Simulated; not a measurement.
# AlGaH (doublet): inputs that go wrong

2 inputs are run for AlGaH (doublet) as typed; the log has to tell whether the result can be used and what must change.

Program: an electronic-structure code, Gaussian basis. Level of theory: the settings change from run to run. These are calculated values, not measurements.

17 further runs of the same task are left out: 9 that didn't finish, 8 set aside as unsound or not needed.

## (1) What is computed

The geometry is a PBE0/def2-TZVP stationary point (not a proven minimum). No spin-orbit coupling is included. The filled d shell of Ga may be among the frozen orbitals whatever the setting's name suggests; the logs give the count.

3 atoms, charge 0, spin multiplicity 2.

Atoms are counted from 1 here; the program's logs count them from 0.

Bond lengths: Al1–Ga2 2.671 Å, Al1–H3 1.622 Å. Angles: Ga2–Al1–H3 180.0°.

## (2) Try 1

Contents of in.yaml:

```yaml
crystal:
  periodic: [false, false, false]
  atoms:
    - {symbol: Al, position_ang: [0.000000, 0.000000, 0.349567]}
    - {symbol: Ga, position_ang: [0.000000, 0.000000, -2.320933]}
    - {symbol: H, position_ang: [0.000000, 0.000000, 1.971367]}
basis:
  gaussian: {orbitals: STO-3G, fitting: {mean_field: def2-universal-jkfit}}
magnetization: {spin_polarized: false, initial_magnetization: 1}
hamiltonian: {pseudopotentials: {relativity: scalar}}
correlation: {method: ccsdt_q_b, electrons: valence, diis_vectors: 1}
```

Command:

```bash
$ dft run in.yaml --threads 1 --pin off --events-out ev --progress --plain --max-ram 2393MiB
```

What it wrote:

```text
Functional definition: HF
  name "HF"
  cite "Fock, Z. Phys. 61, 126 (1930) doi:10.1007/BF01340294"
  parent pbe
  exchange = exact_x
  correlation = 0
412 factors; integrals over basis functions are off by at most 1.6e-2 eV
mean field evaluation 1: about -58648.5297 eV, gradient 1.2e1 eV
mean field evaluation 2: about -58649.3601 eV, gradient 3.6e0 eV
mean field evaluation 4: about -58650.1190 eV, gradient 3.3e0 eV
mean field evaluation 8: about -58650.6118 eV, gradient 4.7e0 eV
mean field evaluation 16: about -58654.7797 eV, gradient 5.9e-2 eV
mean field evaluation 32: about -58650.1213 eV, gradient 2.2e0 eV
mean field evaluation 64: about -58654.3680 eV, gradient 5.2e-1 eV
mean field evaluation 96: about -58654.5619 eV, gradient 7.4e-1 eV
mean field evaluation 128: about -58654.6311 eV, gradient 6.5e-3 eV
mean field evaluation 160: about -58654.4056 eV, gradient 3.5e0 eV
mean field evaluation 192: about -58647.5406 eV, gradient 8.1e0 eV
mean field evaluation 224: about -58654.6311 eV, gradient 2.7e-2 eV
mean field evaluation 256: about -58654.2856 eV, gradient 3.9e-3 eV
mean field evaluation 288: about -58646.8081 eV, gradient 1.5e1 eV
mean field evaluation 320: about -58647.3657 eV, gradient 3.0e-2 eV
mean field evaluation 352: about -58654.6311 eV, gradient 5.9e-3 eV
mean field evaluation 384: about -58654.8484 eV, gradient 4.6e-1 eV
mean field evaluation 416: about -58654.2778 eV, gradient 3.0e-4 eV
mean field evaluation 448: about -58651.5811 eV, gradient 1.1e1 eV
mean field -58654.85459264 eV, -2155.5261485911 hartree, gradient 2.4e-6 eV, S^2 0.750000; 22 other end points of the search recorded, 0 dependent functions left out
[... 10 lines left out ...]
determinant -58654.85459264 eV, -2155.5261485911 hartree, with singles and doubles -58656.87804716 eV, -2155.6005091732 hartree
determinant -58654.77214014 eV, -2155.5231185178 hartree, with singles and doubles -58656.82087218 eV, -2155.5984080312 hartree
determinant -58654.63113223 eV, -2155.5179365724 hartree, with singles and doubles -58656.68162269 eV, -2155.5932907069 hartree
determinant -58654.28563004 eV, -2155.5052396013 hartree, with singles and doubles -58656.39668627 eV, -2155.5828194868 hartree
determinant -58654.27784171 eV, -2155.5049533853 hartree, with singles and doubles -58656.38415141 eV, -2155.5823588392 hartree
determinant -58650.83266633 eV, -2155.3783455255 hartree, with singles and doubles -58657.39772280 eV, -2155.6196069007 hartree
determinant -58654.85459264 eV, -2155.5261485911 hartree, with singles and doubles -58656.89497010 eV, -2155.6011310796 hartree
determinant -58650.83266633 eV, -2155.3783455255 hartree, with singles and doubles -58657.63293898 eV, -2155.6282509359 hartree
unrestricted determinant -58656.40581778 eV, -2155.5831550634 hartree, S^2 1.7808
14 core orbitals not correlated: weight in the atoms' cores, before any rotation towards them, 0.999 or more for the frozen orbitals, at most 0.001 for the correlated occupied ones
[... 1 line left out ...]
second order -1.28320720 eV of doubles, -0.00012078 eV of singles
[... 324 lines left out ...]
the amplitudes didn't converge, or were refused; trying again from the screening CCSD amplitudes
[... 322 lines left out ...]
Error: not converged in 300 cycles: update norm 1.285e-1, energy change -2.898e-3 eV
```

Wall time 64 s (1 thread of Intel Xeon Platinum 8259CL at 2.50GHz, shared host); peak memory 0.27 GiB.

What is wrong: The run did not converge. It says: «not converged in 300 cycles: update norm 1.285e-1, energy change -2.898e-3 eV». 

## (3) Try 2

Contents of in.yaml:

```yaml
crystal:
  periodic: [false, false, false]
  atoms:
    - {symbol: Al, position_ang: [0.000000, 0.000000, 0.349567]}
    - {symbol: Ga, position_ang: [0.000000, 0.000000, -2.320933]}
    - {symbol: H, position_ang: [0.000000, 0.000000, 1.971367]}
basis:
  gaussian: {orbitals: 6-31G}
magnetization: {spin_polarized: false, initial_magnetization: 1}
correlation: {method: mp2, frozen_orbitals: {Al: 9}}
scf: {lower_state_search: off}
```

Same command.

What it wrote:

```text
Functional definition: HF
  name "HF"
  cite "Fock, Z. Phys. 61, 126 (1930) doi:10.1007/BF01340294"
  parent pbe
  exchange = exact_x
  correlation = 0
these checks for a lower state are left out or cut short: stability, starts, cluster_reference, orbital_swaps, neighbouring_geometries, increment
Error: "frozen_orbitals" has no count for Ga
```

Wall time 0.06 s (1 thread of Intel Xeon Platinum 8259CL at 2.50GHz, shared host).

What is wrong: The run was refused. The frozen-orbital counts are incomplete or too large. To mend it, leave frozen_orbitals out, or give each element a count that its core has.

## (4) How the runs ended

```tsv
try	level	ended	cause	time
1	CCSDT(Q)/B on ROHF/STO-3G	not converged	not converged in 300 cycles: update norm 1.285e-1, energy change -2.898e-3 eV	64 s
2	MP2 on ROHF/6-31G	refused	the frozen-orbital counts are incomplete or too large	0.06 s
```

1 not converged, 1 refused.
